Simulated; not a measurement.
# C₂H₄AlOSb: a spread of methods and bases

How do the results and run time of C₂H₄AlOSb respond when the settings are drawn wide?

Computed with an electronic-structure code, Gaussian basis. Level: the settings change from run to run.

### Step 1. The relaxed structure

The structure was relaxed beforehand with PBE0-D4 in a triple-zeta def2 set. Sb takes a core potential in def2 sets; no spin-orbit term is included.

9 atoms, charge 0, spin multiplicity 1.

Atoms are counted from 1 here; the program's logs count them from 0.

Bond lengths: Al1–C2 1.874 Å, Al1–H6 1.585 Å, Al1–H7 1.586 Å, C2–C3 1.222 Å, C3–O4 1.273 Å, O4–Sb5 2.031 Å, Sb5–H8 1.711 Å, Sb5–H9 1.711 Å. Angles: C2–Al1–H6 120.2°, C2–Al1–H7 119.6°, H6–Al1–H7 120.1°, Al1–C2–C3 179.1°, C2–C3–O4 179.2°, C3–O4–Sb5 119.6°, O4–Sb5–H8 93.5°, O4–Sb5–H9 93.5°, H8–Sb5–H9 90.3°.

Coordinates:

```
Al   -0.80174    1.60790   -1.80996
C     0.26160    0.61236   -0.63044
C     0.97110   -0.02739    0.13099
O     1.72546   -0.68592    0.91715
Sb    0.90567   -2.00772    2.22356
H    -0.13312    2.64473   -2.80467
H    -2.37502    1.40704   -1.80789
H    -0.14418   -2.67669    1.04934
H    -0.32126   -0.92051    2.71482
```

### Step 2. PBE/x2c-TZVPPall

Options: D3(BJ) with three-body dispersion.

in.yaml reads:

```yaml
crystal:
  periodic: [false, false, false]
  atoms:
    - {symbol: Al, position_ang: [-0.801740, 1.607905, -1.809961]}
    - {symbol: C, position_ang: [0.261601, 0.612360, -0.630436]}
    - {symbol: C, position_ang: [0.971097, -0.027393, 0.130987]}
    - {symbol: O, position_ang: [1.725461, -0.685921, 0.917150]}
    - {symbol: Sb, position_ang: [0.905671, -2.007721, 2.223558]}
    - {symbol: H, position_ang: [-0.133121, 2.644734, -2.804666]}
    - {symbol: H, position_ang: [-2.375025, 1.407038, -1.807892]}
    - {symbol: H, position_ang: [-0.144184, -2.676687, 1.049343]}
    - {symbol: H, position_ang: [-0.321260, -0.920515, 2.714815]}
basis:
  gaussian: {orbitals: x2c-TZVPPall}
hamiltonian: {xc: {name: PBE}, dispersion: d3bjatm}
output: {forces: true}
```

Command:

```console
$ dft run in.yaml --threads 4 --pin off --events-out ev --progress --plain --max-ram 10444MiB
```

Output, shortened:

```text
Functional definition: PBE
  name "PBE"
  cite "Perdew, Burke & Ernzerhof, Phys. Rev. Lett. 77, 3865 (1996) doi:10.1103/PhysRevLett.77.3865"
  parent pbe
[...]
1497 factors; their error is unknown
[...]
mean field -187131.13458556 eV, -6876.9423539807 hartree, gradient 3.3e-5 eV, S^2 0.000000; 0 other end points of the search recorded, 0 dependent functions left out
[...]
reference -187131.13463690 eV, -6876.9423558674 hartree; 44, 44 occupied and 207, 207 virtual orbitals, 1497 factors
Total energy: -187131.33258681 eV, -6876.9496303924 hartree
Relativity: scalar
Atom 0 at    -0.801740     1.607905    -1.809961 Å, force    -0.008170     0.013527    -0.016574 eV/Å
Atom 1 at     0.261601     0.612360    -0.630436 Å, force    -0.625786     0.586558    -0.694445 eV/Å
Atom 2 at     0.971097    -0.027393     0.130987 Å, force     0.332366    -0.331711     0.390987 eV/Å
Atom 3 at     1.725461    -0.685921     0.917150 Å, force     0.589201     0.105853    -0.043641 eV/Å
Atom 4 at     0.905671    -2.007721     2.223558 Å, force     0.119472    -0.493671     0.533591 eV/Å
Atom 5 at    -0.133121     2.644734    -2.804666 Å, force     0.047522     0.066559    -0.063380 eV/Å
Atom 6 at    -2.375025     1.407038    -1.807892 Å, force    -0.099406    -0.018699     0.007483 eV/Å
Atom 7 at    -0.144184    -2.676687     1.049343 Å, force    -0.166081    -0.076713    -0.163421 eV/Å
Atom 8 at    -0.321260    -0.920515     2.714815 Å, force    -0.189117     0.148297     0.049400 eV/Å
Dipole moment:     0.051581    -0.637231     0.681476 e Å
```

Wall time 2.1 s (4 threads of Intel Xeon 6975P-C, shared host); peak memory 0.37 GiB.

Largest force 1.104 eV/Å, dipole 4.49 D.

### Step 3. B97/def2-mTZVPP

Options: multiplicity 3, restricted open-shell orbitals, atoms shaken by 0.08 Å.

in.yaml reads:

```yaml
crystal:
  periodic: [false, false, false]
  atoms:
    - {symbol: Al, position_ang: [-0.762543, 1.548933, -1.695549]}
    - {symbol: C, position_ang: [0.158251, 0.658801, -0.611165]}
    - {symbol: C, position_ang: [0.903354, -0.082936, 0.245375]}
    - {symbol: O, position_ang: [1.800204, -0.768739, 0.793154]}
    - {symbol: Sb, position_ang: [1.100885, -2.081252, 2.316850]}
    - {symbol: H, position_ang: [-0.247598, 2.521248, -2.890629]}
    - {symbol: H, position_ang: [-2.370146, 1.520539, -1.895576]}
    - {symbol: H, position_ang: [-0.338102, -2.742644, 1.107905]}
    - {symbol: H, position_ang: [-0.498980, -0.828014, 2.781853]}
basis:
  gaussian: {orbitals: def2-mTZVPP}
magnetization: {spin_polarized: false, initial_magnetization: 2}
hamiltonian: {xc: {name: B97}}
output: {forces: true}
```

Launched as before.

Output, shortened:

```text
Functional definition: B97
  name "B97"
  cite "Becke, J. Chem. Phys. 107, 8554 (1997) doi:10.1063/1.475007"
[...]
      + integral(e_c_pw_opposite_spin*poly(b97_u_opposite, cos0, cos1, cos2))
1363 factors; integrals over basis functions are off by at most 8.9e-4 eV
[...]
mean field -17313.15877845 eV, -636.2468498275 hartree, gradient 1.4e-5 eV, S^2 2.000000; 9 other end points of the search recorded, 0 dependent functions left out
[...]
reference -17313.15882172 eV, -636.2468514176 hartree; 31, 29 occupied and 109, 111 virtual orbitals, 1363 factors
Total energy: -17313.15882172 eV, -636.2468514176 hartree
Atom 0 at    -0.762543     1.548933    -1.695549 Å, force    -3.795132     3.463528    -4.538569 eV/Å
Atom 1 at     0.158251     0.658801    -0.611165 Å, force     5.097313    -5.498184     6.949136 eV/Å
Atom 2 at     0.903354    -0.082936     0.245375 Å, force     1.328005     0.616808    -2.330143 eV/Å
Atom 3 at     1.800204    -0.768739     0.793154 Å, force    -2.036878     4.819529    -4.236928 eV/Å
Atom 4 at     1.100885    -2.081252     2.316850 Å, force    -5.050029    -2.412670     2.683686 eV/Å
Atom 5 at    -0.247598     2.521248    -2.890629 Å, force     0.347615    -0.258913     0.446761 eV/Å
Atom 6 at    -2.370146     1.520539    -1.895576 Å, force     0.250269    -0.226710     0.427795 eV/Å
Atom 7 at    -0.338102    -2.742644     1.107905 Å, force     1.829982     0.529214     1.008415 eV/Å
Atom 8 at    -0.498980    -0.828014     2.781853 Å, force     2.028856    -1.032603    -0.410151 eV/Å
Dipole moment:     0.193764     0.272995    -0.222217 e Å
```

Wall time 12 s (4 threads of Intel Xeon 6975P-C, shared host); peak memory 0.6 GiB.

Largest force 10.223 eV/Å, dipole 1.93 D.

### Step 4. B3LYP/def2-mTZVPP

This run has charge +1, multiplicity 2, restricted open-shell orbitals.

in.yaml reads:

```yaml
crystal:
  periodic: [false, false, false]
  atoms:
    - {symbol: Al, position_ang: [-0.801740, 1.607905, -1.809961]}
    - {symbol: C, position_ang: [0.261601, 0.612360, -0.630436]}
    - {symbol: C, position_ang: [0.971097, -0.027393, 0.130987]}
    - {symbol: O, position_ang: [1.725461, -0.685921, 0.917150]}
    - {symbol: Sb, position_ang: [0.905671, -2.007721, 2.223558]}
    - {symbol: H, position_ang: [-0.133121, 2.644734, -2.804666]}
    - {symbol: H, position_ang: [-2.375025, 1.407038, -1.807892]}
    - {symbol: H, position_ang: [-0.144184, -2.676687, 1.049343]}
    - {symbol: H, position_ang: [-0.321260, -0.920515, 2.714815]}
basis:
  gaussian: {orbitals: def2-mTZVPP}
total_charge: 1
magnetization: {spin_polarized: false, initial_magnetization: 1}
hamiltonian: {xc: {name: B3LYP}}
output: {forces: true}
```

Same command.

Output, shortened:

```text
Functional definition: B3LYP
  name "B3LYP"
  cite "Stephens, Devlin, Chabalowski & Frisch, J. Phys. Chem. 98, 11623 (1994) doi:10.1021/j100096a001"
  cite "Becke, Phys. Rev. A 38, 3098 (1988) doi:10.1103/PhysRevA.38.3098"
  cite "Lee, Yang & Parr, Phys. Rev. B 37, 785 (1988) doi:10.1103/PhysRevB.37.785"
  cite "Vosko, Wilk & Nusair, Can. J. Phys. 58, 1200 (1980) doi:10.1139/p80-159"
[...]
1365 factors; integrals over basis functions are off by at most 9.1e-4 eV
[...]
mean field -17314.07267638 eV, -636.2804349569 hartree, gradient 7.2e-7 eV, S^2 0.750000; 6 other end points of the search recorded, 0 dependent functions left out
[...]
reference -17314.07299740 eV, -636.2804467544 hartree; 30, 29 occupied and 110, 111 virtual orbitals, 1365 factors
Total energy: -17314.07299740 eV, -636.2804467544 hartree
Atom 0 at    -0.801740     1.607905    -1.809961 Å, force    -0.671927     0.627400    -0.746019 eV/Å
Atom 1 at     0.261601     0.612360    -0.630436 Å, force    -1.230406     1.136361    -1.345044 eV/Å
Atom 2 at     0.971097    -0.027393     0.130987 Å, force     3.082702    -2.704955     3.226618 eV/Å
Atom 3 at     1.725461    -0.685921     0.917150 Å, force    -0.807661     2.496147    -2.755938 eV/Å
Atom 4 at     0.905671    -2.007721     2.223558 Å, force    -0.611577    -1.413582     1.438921 eV/Å
Atom 5 at    -0.133121     2.644734    -2.804666 Å, force     0.148979    -0.109138     0.141122 eV/Å
Atom 6 at    -2.375025     1.407038    -1.807892 Å, force     0.127224    -0.134053     0.150276 eV/Å
Atom 7 at    -0.144184    -2.676687     1.049343 Å, force    -0.013386     0.000126    -0.107521 eV/Å
Atom 8 at    -0.321260    -0.920515     2.714815 Å, force    -0.023949     0.101694    -0.002414 eV/Å
Dipole moment:    -0.409088     0.462494    -0.536156 e Å
```

It took 9 s on 4 threads of Intel Xeon 6975P-C, shared host; peak memory 0.52 GiB.

Largest force 5.218 eV/Å.

### Step 5. HSE06/def2-TZVPP

Options: charge -1, multiplicity 2, coordinates scaled by 1.05, D4 dispersion, high accuracy.

in.yaml reads:

```yaml
crystal:
  periodic: [false, false, false]
  atoms:
    - {symbol: Al, position_ang: [-0.841827, 1.688300, -1.900459]}
    - {symbol: C, position_ang: [0.274681, 0.642978, -0.661958]}
    - {symbol: C, position_ang: [1.019651, -0.028762, 0.137537]}
    - {symbol: O, position_ang: [1.811734, -0.720217, 0.963008]}
    - {symbol: Sb, position_ang: [0.950955, -2.108107, 2.334736]}
    - {symbol: H, position_ang: [-0.139777, 2.776971, -2.944899]}
    - {symbol: H, position_ang: [-2.493776, 1.477390, -1.898287]}
    - {symbol: H, position_ang: [-0.151393, -2.810521, 1.101810]}
    - {symbol: H, position_ang: [-0.337323, -0.966541, 2.850556]}
basis:
  gaussian: {orbitals: def2-TZVPP}
total_charge: -1
magnetization: {spin_polarized: true, initial_magnetization: 1}
hamiltonian: {xc: {name: HSE06}, dispersion: d4}
accuracy: high
output: {forces: true}
```

Same command.

Output:

```text
Functional definition: HSE06
  name "HSE06"
  cite "Heyd, Scuseria & Ernzerhof, J. Chem. Phys. 118, 8207 (2003) doi:10.1063/1.1564060"
  cite "Krukau, Vydrov, Izmaylov & Scuseria, J. Chem. Phys. 125, 224106 (2006) doi:10.1063/1.2404663"
  cite "Heyd & Scuseria, J. Chem. Phys. 120, 7274 (2004) doi:10.1063/1.1668634"
  cite "Ernzerhof & Perdew, J. Chem. Phys. 109, 3313 (1998) doi:10.1063/1.476928"
  cite "Perdew, Burke & Ernzerhof, Phys. Rev. Lett. 77, 3865 (1996) doi:10.1103/PhysRevLett.77.3865"
  parent pbe
  parameter a = 0.25
  parameter omega = 0.11/bohr
  # The whole range is PBE's own exchange, as in plane waves. The composition of these papers is wPBEh.
  exchange = pbe_x - a*pbe_x_sr(omega) + a*exact_x_sr(omega)
  correlation = pbe_c
4235 factors; integrals over basis functions are off by at most 4.5e-8 eV
141 factors; integrals over basis functions are off by at most 1.5e-9 eV
mean field evaluation 1: about -17303.6962 eV, gradient 3.7e1 eV
mean field evaluation 2: about -17174.0578 eV, gradient 1.1e2 eV
mean field evaluation 4: about -17310.5369 eV, gradient 1.6e1 eV
mean field evaluation 8: about -17312.3516 eV, gradient 9.7e-1 eV
mean field evaluation 16: about -17312.4270 eV, gradient 6.5e-3 eV
mean field evaluation 32: about -17312.4270 eV, gradient 1.3e-6 eV
mean field -17312.42700342 eV, -636.2199575910 hartree, gradient 6.1e-8 eV, S^2 0.753609; 3 other end points of the search recorded, 0 dependent functions left out
the calculation of the forces begins
reference -17312.42700807 eV, -636.2199577620 hartree; 31, 30 occupied and 210, 211 virtual orbitals, 4235 factors
Total energy: -17312.61677754 eV, -636.2269316615 hartree
Atom 0 at    -0.841827     1.688300    -1.900459 Å, force     0.870470    -0.945288     1.107502 eV/Å
Atom 1 at     0.274681     0.642978    -0.661958 Å, force     0.874212    -0.806102     0.966429 eV/Å
Atom 2 at     1.019651    -0.028762     0.137537 Å, force     0.757313    -0.073534     0.150954 eV/Å
Atom 3 at     1.811734    -0.720217     0.963008 Å, force    -2.296322     3.656279    -4.148421 eV/Å
Atom 4 at     0.950955    -2.108107     2.334736 Å, force    -1.923876    -1.643222     1.542152 eV/Å
Atom 5 at    -0.139777     2.776971    -2.944899 Å, force    -0.432970    -0.479278     0.444155 eV/Å
Atom 6 at    -2.493776     1.477390    -1.898287 Å, force     0.780635     0.212149    -0.123174 eV/Å
Atom 7 at    -0.151393    -2.810521     1.101810 Å, force     0.642960     0.473037     0.436803 eV/Å
Atom 8 at    -0.337323    -0.966541     2.850556 Å, force     0.727579    -0.394040    -0.376400 eV/Å
Dipole moment:     0.138934    -0.179691     0.204026 e Å
```

It took 27 s on 4 threads of Intel Xeon 6975P-C, shared host; peak memory 2.1 GiB.

Largest force 5.988 eV/Å, ⟨S²⟩ 0.754.

(Continued in part 2 of 2.)
